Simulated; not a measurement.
# TiH3 (doublet): PBE, r2SCAN, PBE0, B3LYP, r2SCANh, wB97M-V, B2PLYP over vertical spin and charge gaps, def2-TZVPP, part 2 of 3

Gaussian basis; def2-TZVPP, all electrons in the functionals, frozen cores in the correlation of double hybrids and RPA. The steps go on from the part before.

## Step 14: B3LYP, charge 0, doublet

File in.yaml:

```yaml
crystal:
  periodic: [false, false, false]
  atoms:
    - {symbol: Ti, position_ang: [0.000000, 0.000000, 0.000000]}
    - {symbol: H, position_ang: [1.731170, 0.013694, 0.006467]}
    - {symbol: H, position_ang: [-0.877440, 1.492400, -0.004533]}
    - {symbol: H, position_ang: [-0.853730, -1.506094, -0.001933]}
basis:
  gaussian: {orbitals: def2-TZVPP}
magnetization: {spin_polarized: true, initial_magnetization: 1}
hamiltonian: {xc: {name: B3LYP}}
```

Run with:

```
> dft run in.yaml --threads 2 --pin off --events-out ev --progress --plain --max-ram 16896MiB --backend cuda --devices 0, --max-vram 18GiB
```

The program printed, shortened:

```text
Functional definition: B3LYP
  name "B3LYP"
  cite "Stephens, Devlin, Chabalowski & Frisch, J. Phys. Chem. 98, 11623 (1994) doi:10.1021/j100096a001"
  cite "Becke, Phys. Rev. A 38, 3098 (1988) doi:10.1103/PhysRevA.38.3098"
  cite "Lee, Yang & Parr, Phys. Rev. B 37, 785 (1988) doi:10.1103/PhysRevB.37.785"
  cite "Vosko, Wilk & Nusair, Can. J. Phys. 58, 1200 (1980) doi:10.1139/p80-159"
[...]
675 factors; their error is unknown
[...]
mean field -23161.67617400 eV, -851.1758998465 hartree, gradient 7.9e-6 eV, S^2 0.761936; 3 other end points of the search recorded, 0 dependent functions left out
reference -23161.67642149 eV, -851.1759089417 hartree; 13, 12 occupied and 93, 94 virtual orbitals, 675 factors
Total energy: -23161.67642149 eV, -851.1759089417 hartree
```

It took 2.9 s on 1 × H100 (card shared with other runs) with 2 threads of AMD EPYC 7R13, shared host; peak host memory 0.82 GiB.

From the report: ⟨S²⟩ of the determinant 0.762 (pure doublet: 0.75).

## Step 15: B3LYP, charge 0, quartet

in.yaml: that of step 14 with these lines changed.

```diff
@@ -9,3 +9,3 @@
   gaussian: {orbitals: def2-TZVPP}
-magnetization: {spin_polarized: true, initial_magnetization: 1}
+magnetization: {spin_polarized: true, initial_magnetization: 3}
 hamiltonian: {xc: {name: B3LYP}}
```

Launched as before.

The program printed, shortened:

```text
Functional definition: B3LYP
  name "B3LYP"
  cite "Stephens, Devlin, Chabalowski & Frisch, J. Phys. Chem. 98, 11623 (1994) doi:10.1021/j100096a001"
  cite "Becke, Phys. Rev. A 38, 3098 (1988) doi:10.1103/PhysRevA.38.3098"
  cite "Lee, Yang & Parr, Phys. Rev. B 37, 785 (1988) doi:10.1103/PhysRevB.37.785"
  cite "Vosko, Wilk & Nusair, Can. J. Phys. 58, 1200 (1980) doi:10.1139/p80-159"
[...]
675 factors; their error is unknown
[...]
mean field -23158.83549121 eV, -851.0715066796 hartree, gradient 1.7e-6 eV, S^2 3.757369; 8 other end points of the search recorded, 0 dependent functions left out
reference -23158.83573205 eV, -851.0715155302 hartree; 14, 11 occupied and 92, 95 virtual orbitals, 675 factors
Total energy: -23158.83573205 eV, -851.0715155302 hartree
```

It took 4.1 s on 1 × H100 (card shared with other runs) with 2 threads of AMD EPYC 7R13, shared host; peak host memory 0.82 GiB.

From the report: ⟨S²⟩ of the determinant 3.757 (pure quartet: 3.75).

From charge 0, doublet: +274.1 kJ/mol.

## Step 16: B3LYP, charge 1, singlet

in.yaml: that of step 15 with these lines changed.

```diff
@@ -9,3 +9,4 @@
   gaussian: {orbitals: def2-TZVPP}
-magnetization: {spin_polarized: true, initial_magnetization: 3}
+total_charge: 1
+magnetization: {spin_polarized: true, initial_magnetization: 0}
 hamiltonian: {xc: {name: B3LYP}}
```

Run with:

```
> dft run in.yaml --threads 1 --pin off --events-out ev --progress --plain --max-ram 2816MiB --backend cpu
```

The program printed, shortened:

```text
Functional definition: B3LYP
  name "B3LYP"
  cite "Stephens, Devlin, Chabalowski & Frisch, J. Phys. Chem. 98, 11623 (1994) doi:10.1021/j100096a001"
  cite "Becke, Phys. Rev. A 38, 3098 (1988) doi:10.1103/PhysRevA.38.3098"
  cite "Lee, Yang & Parr, Phys. Rev. B 37, 785 (1988) doi:10.1103/PhysRevB.37.785"
  cite "Vosko, Wilk & Nusair, Can. J. Phys. 58, 1200 (1980) doi:10.1139/p80-159"
[...]
675 factors; their error is unknown
[...]
mean field -23152.81314971 eV, -850.8501897114 hartree, gradient 1.5e-5 eV, S^2 0.000000; 3 other end points of the search recorded, 0 dependent functions left out
reference -23152.81337109 eV, -850.8501978471 hartree; 12, 12 occupied and 94, 94 virtual orbitals, 675 factors
Total energy: -23152.81337109 eV, -850.8501978471 hartree
```

It took 3.9 s on 1 thread of AMD EPYC 7R13, shared host; peak memory 0.26 GiB.

From the report: ⟨S²⟩ of the determinant 0.000 (pure singlet: 0.00).

From charge 0, doublet: +855.2 kJ/mol.

## Step 17: B3LYP, charge 1, triplet

in.yaml: that of step 16 with these lines changed.

```diff
@@ -10,3 +10,3 @@
 total_charge: 1
-magnetization: {spin_polarized: true, initial_magnetization: 0}
+magnetization: {spin_polarized: true, initial_magnetization: 2}
 hamiltonian: {xc: {name: B3LYP}}
```

Run with:

```
> dft run in.yaml --threads 2 --pin off --events-out ev --progress --plain --max-ram 16896MiB --backend cuda --devices 0, --max-vram 18GiB
```

The program printed, shortened:

```text
Functional definition: B3LYP
  name "B3LYP"
  cite "Stephens, Devlin, Chabalowski & Frisch, J. Phys. Chem. 98, 11623 (1994) doi:10.1021/j100096a001"
  cite "Becke, Phys. Rev. A 38, 3098 (1988) doi:10.1103/PhysRevA.38.3098"
  cite "Lee, Yang & Parr, Phys. Rev. B 37, 785 (1988) doi:10.1103/PhysRevB.37.785"
  cite "Vosko, Wilk & Nusair, Can. J. Phys. 58, 1200 (1980) doi:10.1139/p80-159"
[...]
675 factors; their error is unknown
[...]
mean field -23151.37259803 eV, -850.7972504136 hartree, gradient 4.9e-6 eV, S^2 2.032174; 9 other end points of the search recorded, 0 dependent functions left out
reference -23151.37281493 eV, -850.7972583846 hartree; 13, 11 occupied and 93, 95 virtual orbitals, 675 factors
Total energy: -23151.37281493 eV, -850.7972583846 hartree
```

Run time: 4.1 s. Hardware: 1 × H100 (card shared with other runs) with 2 threads of AMD EPYC 7R13, shared host; peak host memory 0.82 GiB.

From the report: ⟨S²⟩ of the determinant 2.032 (pure triplet: 2.00).

From charge 0, doublet: +994.1 kJ/mol.

## Step 18: r2SCANh, charge 0, doublet

in.yaml: that of step 17 with these lines changed.

```diff
@@ -9,4 +9,3 @@
   gaussian: {orbitals: def2-TZVPP}
-total_charge: 1
-magnetization: {spin_polarized: true, initial_magnetization: 2}
-hamiltonian: {xc: {name: B3LYP}}
+magnetization: {spin_polarized: true, initial_magnetization: 1}
+hamiltonian: {xc: {name: r2SCANh}}
```

Launched as before.

The program printed, shortened:

```text
Functional definition: r2SCANh
  name "r2SCANh"
  cite "Bursch, Neugebauer, Ehlert & Grimme, J. Chem. Phys. 156, 134105 (2022) doi:10.1063/5.0086040"
  cite "Furness, Kaplan, Ning, Perdew & Sun, J. Phys. Chem. Lett. 11, 8208 (2020) doi:10.1021/acs.jpclett.0c02405"
  cite "Furness, Kaplan, Ning, Perdew & Sun, J. Phys. Chem. Lett. 11, 9248 (2020) doi:10.1021/acs.jpclett.0c03077"
  parent r2scan
[...]
618 factors; their error is unknown
[...]
mean field -23159.62011996 eV, -851.1003412540 hartree, gradient 1.1e-6 eV, S^2 0.773173; 3 other end points of the search recorded, 0 dependent functions left out
reference -23159.62013696 eV, -851.1003418790 hartree; 13, 12 occupied and 93, 94 virtual orbitals, 618 factors
Total energy: -23159.62013696 eV, -851.1003418790 hartree
```

Wall time 3.8 s (1 × H100 (card shared with other runs) with 2 threads of AMD EPYC 7R13, shared host); peak host memory 0.86 GiB.

From the report: ⟨S²⟩ of the determinant 0.773 (pure doublet: 0.75).

## Step 19: r2SCANh, charge 1, singlet

in.yaml: that of step 18 with these lines changed.

```diff
@@ -9,3 +9,4 @@
   gaussian: {orbitals: def2-TZVPP}
-magnetization: {spin_polarized: true, initial_magnetization: 1}
+total_charge: 1
+magnetization: {spin_polarized: true, initial_magnetization: 0}
 hamiltonian: {xc: {name: r2SCANh}}
```

Run with:

```
> dft run in.yaml --threads 1 --pin off --events-out ev --progress --plain --max-ram 2816MiB --backend cpu
```

The program printed, shortened:

```text
Functional definition: r2SCANh
  name "r2SCANh"
  cite "Bursch, Neugebauer, Ehlert & Grimme, J. Chem. Phys. 156, 134105 (2022) doi:10.1063/5.0086040"
  cite "Furness, Kaplan, Ning, Perdew & Sun, J. Phys. Chem. Lett. 11, 8208 (2020) doi:10.1021/acs.jpclett.0c02405"
  cite "Furness, Kaplan, Ning, Perdew & Sun, J. Phys. Chem. Lett. 11, 9248 (2020) doi:10.1021/acs.jpclett.0c03077"
  parent r2scan
[...]
618 factors; their error is unknown
[...]
mean field -23150.88591133 eV, -850.7793650071 hartree, gradient 3.4e-5 eV, S^2 0.000000; 3 other end points of the search recorded, 0 dependent functions left out
reference -23150.88592126 eV, -850.7793653723 hartree; 12, 12 occupied and 94, 94 virtual orbitals, 618 factors
Total energy: -23150.88592126 eV, -850.7793653723 hartree
```

It took 7.5 s on 1 thread of AMD EPYC 7R13, shared host; peak memory 0.27 GiB.

From the report: ⟨S²⟩ of the determinant 0.000 (pure singlet: 0.00).

From charge 0, doublet: +842.7 kJ/mol.

## Step 20: r2SCANh, charge 1, triplet

in.yaml: that of step 19 with these lines changed.

```diff
@@ -10,3 +10,3 @@
 total_charge: 1
-magnetization: {spin_polarized: true, initial_magnetization: 0}
+magnetization: {spin_polarized: true, initial_magnetization: 2}
 hamiltonian: {xc: {name: r2SCANh}}
```

Run with:

```
> dft run in.yaml --threads 2 --pin off --events-out ev --progress --plain --max-ram 16896MiB --backend cuda --devices 0, --max-vram 18GiB
```

The program printed, shortened:

```text
Functional definition: r2SCANh
  name "r2SCANh"
  cite "Bursch, Neugebauer, Ehlert & Grimme, J. Chem. Phys. 156, 134105 (2022) doi:10.1063/5.0086040"
  cite "Furness, Kaplan, Ning, Perdew & Sun, J. Phys. Chem. Lett. 11, 8208 (2020) doi:10.1021/acs.jpclett.0c02405"
  cite "Furness, Kaplan, Ning, Perdew & Sun, J. Phys. Chem. Lett. 11, 9248 (2020) doi:10.1021/acs.jpclett.0c03077"
  parent r2scan
[...]
618 factors; their error is unknown
[...]
mean field -23149.46084289 eV, -850.7269947080 hartree, gradient 9.7e-6 eV, S^2 2.025529; 10 other end points of the search recorded, 0 dependent functions left out
reference -23149.46085342 eV, -850.7269950949 hartree; 13, 11 occupied and 93, 95 virtual orbitals, 618 factors
Total energy: -23149.46085342 eV, -850.7269950949 hartree
```

It took 16 s on 1 × H100 (card shared with other runs) with 2 threads of AMD EPYC 7R13, shared host; peak host memory 0.86 GiB.

From the report: ⟨S²⟩ of the determinant 2.026 (pure triplet: 2.00).

From charge 0, doublet: +980.2 kJ/mol.

## Step 21: wB97M-V, charge 0, doublet

in.yaml: that of step 20 with these lines changed.

```diff
@@ -9,4 +9,4 @@
   gaussian: {orbitals: def2-TZVPP}
-total_charge: 1
-magnetization: {spin_polarized: true, initial_magnetization: 2}
-hamiltonian: {xc: {name: r2SCANh}}
+magnetization: {spin_polarized: true, initial_magnetization: 1}
+hamiltonian: {xc: {name: wB97M-V}}
+output: {forces: true, orbitals: {seedname: orbitals}}
```

Launched as before.

The program printed:

```text
Functional definition: wB97M-V
  name "wB97M-V"
  cite "Mardirossian & Head-Gordon, J. Chem. Phys. 144, 214110 (2016) doi:10.1063/1.4952647"
  cite "Becke, J. Chem. Phys. 107, 8554 (1997) doi:10.1063/1.475007"
  cite "Vydrov & Van Voorhis, J. Chem. Phys. 133, 244103 (2010) doi:10.1063/1.3521275"
  # Of w^i u^j: cxij and so on, Table III.
  parameter omega = 0.3/bohr
  parameter cx = 0.15
  parameter cx01 = 1.007
  parameter cx10 = 0.259
  parameter css00 = 0.443
  parameter css04 = -1.437
  parameter css10 = -4.535
  parameter css20 = -3.390
  parameter css43 = 4.278
  parameter cos00 = 1.000
  parameter cos10 = 1.358
  parameter cos20 = 2.924
  parameter cos21 = -8.812
  parameter cos60 = -1.390
  parameter cos61 = 9.142
  parameter b = 6.0
  parameter c = 0.01
  gx(w, u) = 1 - cx + cx01*u + cx10*w
  gss(w, u) = css00 + css04*u^4 + css10*w + css20*w^2 + css43*w^4*u^3
  gos(w, u) = cos00 + cos10*w + (cos20 + cos21*u)*w^2 + (cos60 + cos61*u)*w^6
  exchange = spin_sum(e_x_unif_sr(omega)*gx(b97_w, b97_u_x)) + cx*exact_x_sr(omega) + exact_x_lr(omega)
  correlation = spin_sum(e_c_pw_mod_same_spin*gss(b97_w, b97_u_same))
      + integral(e_c_pw_mod_opposite_spin*gos(b97_w_opposite, b97_u_opposite)) + vv10(b, c)
641 factors; their error is unknown
143 factors; integrals over basis functions are off by at most 3.6e-5 eV
mean field evaluation 1: about -23157.8589 eV, gradient 9.9e0 eV
mean field evaluation 2: about -23158.1962 eV, gradient 1.2e1 eV
mean field evaluation 4: about -23158.7560 eV, gradient 5.0e-1 eV
mean field evaluation 8: about -23158.7689 eV, gradient 3.8e-2 eV
mean field evaluation 16: about -23158.8377 eV, gradient 5.1e-4 eV
mean field evaluation 32: about -23158.8290 eV, gradient 1.3e0 eV
mean field -23158.83767501 eV, -851.0715869327 hartree, gradient 5.0e-6 eV, S^2 0.758470; 4 other end points of the search recorded, 0 dependent functions left out
the calculation of the forces begins
reference -23158.83772882 eV, -851.0715889101 hartree; 13, 12 occupied and 93, 94 virtual orbitals, 641 factors
Total energy: -23158.83772882 eV, -851.0715889101 hartree
Atom 0 at     0.000000     0.000000     0.000000 Å, force    -0.000019    -0.000000    -0.000000 eV/Å
Atom 1 at     1.731170     0.013694     0.006467 Å, force    -0.039665    -0.000314    -0.000148 eV/Å
Atom 2 at    -0.877440     1.492400    -0.004533 Å, force     0.020113    -0.034145     0.000104 eV/Å
Atom 3 at    -0.853730    -1.506094    -0.001933 Å, force     0.019571     0.034459     0.000044 eV/Å
Dipole moment:     0.000008     0.000000     0.000000 e Å
```

Run time: 4.1 s. Hardware: 1 × H100 (card shared with other runs) with 2 threads of AMD EPYC 7R13, shared host; peak host memory 0.94 GiB.

From the report: ⟨S²⟩ of the determinant 0.758 (pure doublet: 0.75).

## Step 22: wB97M-V, charge 0, quartet

in.yaml: that of step 21 with these lines changed.

```diff
@@ -9,3 +9,3 @@
   gaussian: {orbitals: def2-TZVPP}
-magnetization: {spin_polarized: true, initial_magnetization: 1}
+magnetization: {spin_polarized: true, initial_magnetization: 3}
 hamiltonian: {xc: {name: wB97M-V}}
```

Same command.

The program printed:

```text
Functional definition: wB97M-V
  name "wB97M-V"
  cite "Mardirossian & Head-Gordon, J. Chem. Phys. 144, 214110 (2016) doi:10.1063/1.4952647"
  cite "Becke, J. Chem. Phys. 107, 8554 (1997) doi:10.1063/1.475007"
  cite "Vydrov & Van Voorhis, J. Chem. Phys. 133, 244103 (2010) doi:10.1063/1.3521275"
  # Of w^i u^j: cxij and so on, Table III.
  parameter omega = 0.3/bohr
  parameter cx = 0.15
  parameter cx01 = 1.007
  parameter cx10 = 0.259
  parameter css00 = 0.443
  parameter css04 = -1.437
  parameter css10 = -4.535
  parameter css20 = -3.390
  parameter css43 = 4.278
  parameter cos00 = 1.000
  parameter cos10 = 1.358
  parameter cos20 = 2.924
  parameter cos21 = -8.812
  parameter cos60 = -1.390
  parameter cos61 = 9.142
  parameter b = 6.0
  parameter c = 0.01
  gx(w, u) = 1 - cx + cx01*u + cx10*w
  gss(w, u) = css00 + css04*u^4 + css10*w + css20*w^2 + css43*w^4*u^3
  gos(w, u) = cos00 + cos10*w + (cos20 + cos21*u)*w^2 + (cos60 + cos61*u)*w^6
  exchange = spin_sum(e_x_unif_sr(omega)*gx(b97_w, b97_u_x)) + cx*exact_x_sr(omega) + exact_x_lr(omega)
  correlation = spin_sum(e_c_pw_mod_same_spin*gss(b97_w, b97_u_same))
      + integral(e_c_pw_mod_opposite_spin*gos(b97_w_opposite, b97_u_opposite)) + vv10(b, c)
641 factors; their error is unknown
143 factors; integrals over basis functions are off by at most 3.6e-5 eV
mean field evaluation 1: about -23154.5983 eV, gradient 1.4e1 eV
mean field evaluation 2: about -23155.0349 eV, gradient 1.2e1 eV
mean field evaluation 4: about -23155.5602 eV, gradient 8.2e-1 eV
mean field evaluation 8: about -23155.6063 eV, gradient 1.6e-1 eV
mean field evaluation 16: about -23155.6899 eV, gradient 2.2e-2 eV
mean field evaluation 32: about -23155.7022 eV, gradient 4.2e-1 eV
mean field evaluation 64: about -23155.6940 eV, gradient 3.6e-3 eV
mean field evaluation 96: about -23155.7881 eV, gradient 5.7e-1 eV
mean field -23155.79559340 eV, -850.9597924954 hartree, gradient 2.4e-6 eV, S^2 3.760448; 9 other end points of the search recorded, 0 dependent functions left out
the calculation of the forces begins
reference -23155.79564639 eV, -850.9597944427 hartree; 14, 11 occupied and 92, 95 virtual orbitals, 641 factors
WARN: the results are in doubt because the forces break the atoms' symmetry
Total energy: -23155.79564639 eV, -850.9597944427 hartree
Atom 0 at     0.000000     0.000000     0.000000 Å, force     0.236241     0.417125     0.000535 eV/Å
Atom 1 at     1.731170     0.013694     0.006467 Å, force     0.905942     0.133636     0.003278 eV/Å
Atom 2 at    -0.877440     1.492400    -0.004533 Å, force    -0.350558     0.845830    -0.002020 eV/Å
Atom 3 at    -0.853730    -1.506094    -0.001933 Å, force    -0.791625    -1.396591    -0.001793 eV/Å
Dipole moment:    -0.189288    -0.334090    -0.000429 e Å
In doubt: the forces break the atoms' symmetry
```

Wall time 16 s (1 × H100 (card shared with other runs) with 2 threads of AMD EPYC 7R13, shared host); peak host memory 0.96 GiB.

From the report: ⟨S²⟩ of the determinant 3.760 (pure quartet: 3.75). The program marks this result as in doubt; its last lines say why.

From charge 0, doublet: +293.5 kJ/mol.

## Step 23: wB97M-V, charge 1, singlet

in.yaml: that of step 22 with these lines changed.

```diff
@@ -9,4 +9,5 @@
   gaussian: {orbitals: def2-TZVPP}
-magnetization: {spin_polarized: true, initial_magnetization: 3}
+total_charge: 1
+magnetization: {spin_polarized: true, initial_magnetization: 0}
 hamiltonian: {xc: {name: wB97M-V}}
-output: {forces: true, orbitals: {seedname: orbitals}}
+output: {orbitals: {seedname: orbitals}}
```

Run with:

```
> dft run in.yaml --threads 1 --pin off --events-out ev --progress --plain --max-ram 2816MiB --backend cpu
```

The program printed, shortened:

```text
Functional definition: wB97M-V
  name "wB97M-V"
  cite "Mardirossian & Head-Gordon, J. Chem. Phys. 144, 214110 (2016) doi:10.1063/1.4952647"
  cite "Becke, J. Chem. Phys. 107, 8554 (1997) doi:10.1063/1.475007"
  cite "Vydrov & Van Voorhis, J. Chem. Phys. 133, 244103 (2010) doi:10.1063/1.3521275"
  # Of w^i u^j: cxij and so on, Table III.
[...]
  gx(w, u) = 1 - cx + cx01*u + cx10*w
[...]
      + integral(e_c_pw_mod_opposite_spin*gos(b97_w_opposite, b97_u_opposite)) + vv10(b, c)
641 factors; their error is unknown
143 factors; integrals over basis functions are off by at most 3.6e-5 eV
[...]
mean field -23150.01806707 eV, -850.7474723191 hartree, gradient 4.8e-5 eV, S^2 0.000000; 3 other end points of the search recorded, 0 dependent functions left out
reference -23150.01810768 eV, -850.7474738114 hartree; 12, 12 occupied and 94, 94 virtual orbitals, 641 factors
Total energy: -23150.01810768 eV, -850.7474738114 hartree
```

Run time: 23 s. Hardware: 1 thread of AMD EPYC 7R13, shared host; peak memory 0.42 GiB.

From the report: ⟨S²⟩ of the determinant 0.000 (pure singlet: 0.00).

From charge 0, doublet: +851.0 kJ/mol.

## Step 24: wB97M-V, charge 1, triplet

in.yaml: that of step 23 with these lines changed.

```diff
@@ -10,4 +10,4 @@
 total_charge: 1
-magnetization: {spin_polarized: true, initial_magnetization: 0}
+magnetization: {spin_polarized: true, initial_magnetization: 2}
 hamiltonian: {xc: {name: wB97M-V}}
-output: {orbitals: {seedname: orbitals}}
+output: {forces: true, orbitals: {seedname: orbitals}}
```

Run with:

```
> dft run in.yaml --threads 2 --pin off --events-out ev --progress --plain --max-ram 16896MiB --backend cuda --devices 0, --max-vram 18GiB
```

The program printed:

```text
Functional definition: wB97M-V
  name "wB97M-V"
  cite "Mardirossian & Head-Gordon, J. Chem. Phys. 144, 214110 (2016) doi:10.1063/1.4952647"
  cite "Becke, J. Chem. Phys. 107, 8554 (1997) doi:10.1063/1.475007"
  cite "Vydrov & Van Voorhis, J. Chem. Phys. 133, 244103 (2010) doi:10.1063/1.3521275"
  # Of w^i u^j: cxij and so on, Table III.
  parameter omega = 0.3/bohr
  parameter cx = 0.15
  parameter cx01 = 1.007
  parameter cx10 = 0.259
  parameter css00 = 0.443
  parameter css04 = -1.437
  parameter css10 = -4.535
  parameter css20 = -3.390
  parameter css43 = 4.278
  parameter cos00 = 1.000
  parameter cos10 = 1.358
  parameter cos20 = 2.924
  parameter cos21 = -8.812
  parameter cos60 = -1.390
  parameter cos61 = 9.142
  parameter b = 6.0
  parameter c = 0.01
  gx(w, u) = 1 - cx + cx01*u + cx10*w
  gss(w, u) = css00 + css04*u^4 + css10*w + css20*w^2 + css43*w^4*u^3
  gos(w, u) = cos00 + cos10*w + (cos20 + cos21*u)*w^2 + (cos60 + cos61*u)*w^6
  exchange = spin_sum(e_x_unif_sr(omega)*gx(b97_w, b97_u_x)) + cx*exact_x_sr(omega) + exact_x_lr(omega)
  correlation = spin_sum(e_c_pw_mod_same_spin*gss(b97_w, b97_u_same))
      + integral(e_c_pw_mod_opposite_spin*gos(b97_w_opposite, b97_u_opposite)) + vv10(b, c)
641 factors; their error is unknown
143 factors; integrals over basis functions are off by at most 3.6e-5 eV
mean field evaluation 1: about -23146.6851 eV, gradient 1.8e1 eV
mean field evaluation 2: about -23147.3225 eV, gradient 1.5e1 eV
mean field evaluation 4: about -23148.1289 eV, gradient 8.2e-1 eV
mean field evaluation 8: about -23148.1583 eV, gradient 1.4e-1 eV
mean field evaluation 16: about -23148.2303 eV, gradient 2.5e-3 eV
mean field evaluation 32: about -23148.4336 eV, gradient 1.4e-2 eV
mean field evaluation 64: about -23148.4033 eV, gradient 4.5e-1 eV
mean field -23148.43366279 eV, -850.6892465356 hartree, gradient 4.9e-6 eV, S^2 2.018569; 7 other end points of the search recorded, 0 dependent functions left out
the calculation of the forces begins
reference -23148.43370355 eV, -850.6892480336 hartree; 13, 11 occupied and 93, 95 virtual orbitals, 641 factors
WARN: the results are in doubt because the forces break the atoms' symmetry
Total energy: -23148.43370355 eV, -850.6892480336 hartree
Atom 0 at     0.000000     0.000000     0.000000 Å, force     1.001025    -1.702864     0.005172 eV/Å
Atom 1 at     1.731170     0.013694     0.006467 Å, force    -0.534352    -0.249610    -0.001791 eV/Å
Atom 2 at    -0.877440     1.492400    -0.004533 Å, force    -0.944686     1.606663    -0.004881 eV/Å
Atom 3 at    -0.853730    -1.506094    -0.001933 Å, force     0.478012     0.345811     0.001499 eV/Å
Dipole moment:    -0.240444     0.409021    -0.001242 e Å
In doubt: the forces break the atoms' symmetry
```

Run time: 11 s. Hardware: 1 × H100 (card shared with other runs) with 2 threads of AMD EPYC 7R13, shared host; peak host memory 0.94 GiB.

From the report: ⟨S²⟩ of the determinant 2.019 (pure triplet: 2.00). The program marks this result as in doubt; its last lines say why.

From charge 0, doublet: +1003.8 kJ/mol.

(Part 2 of 3 ends here.)
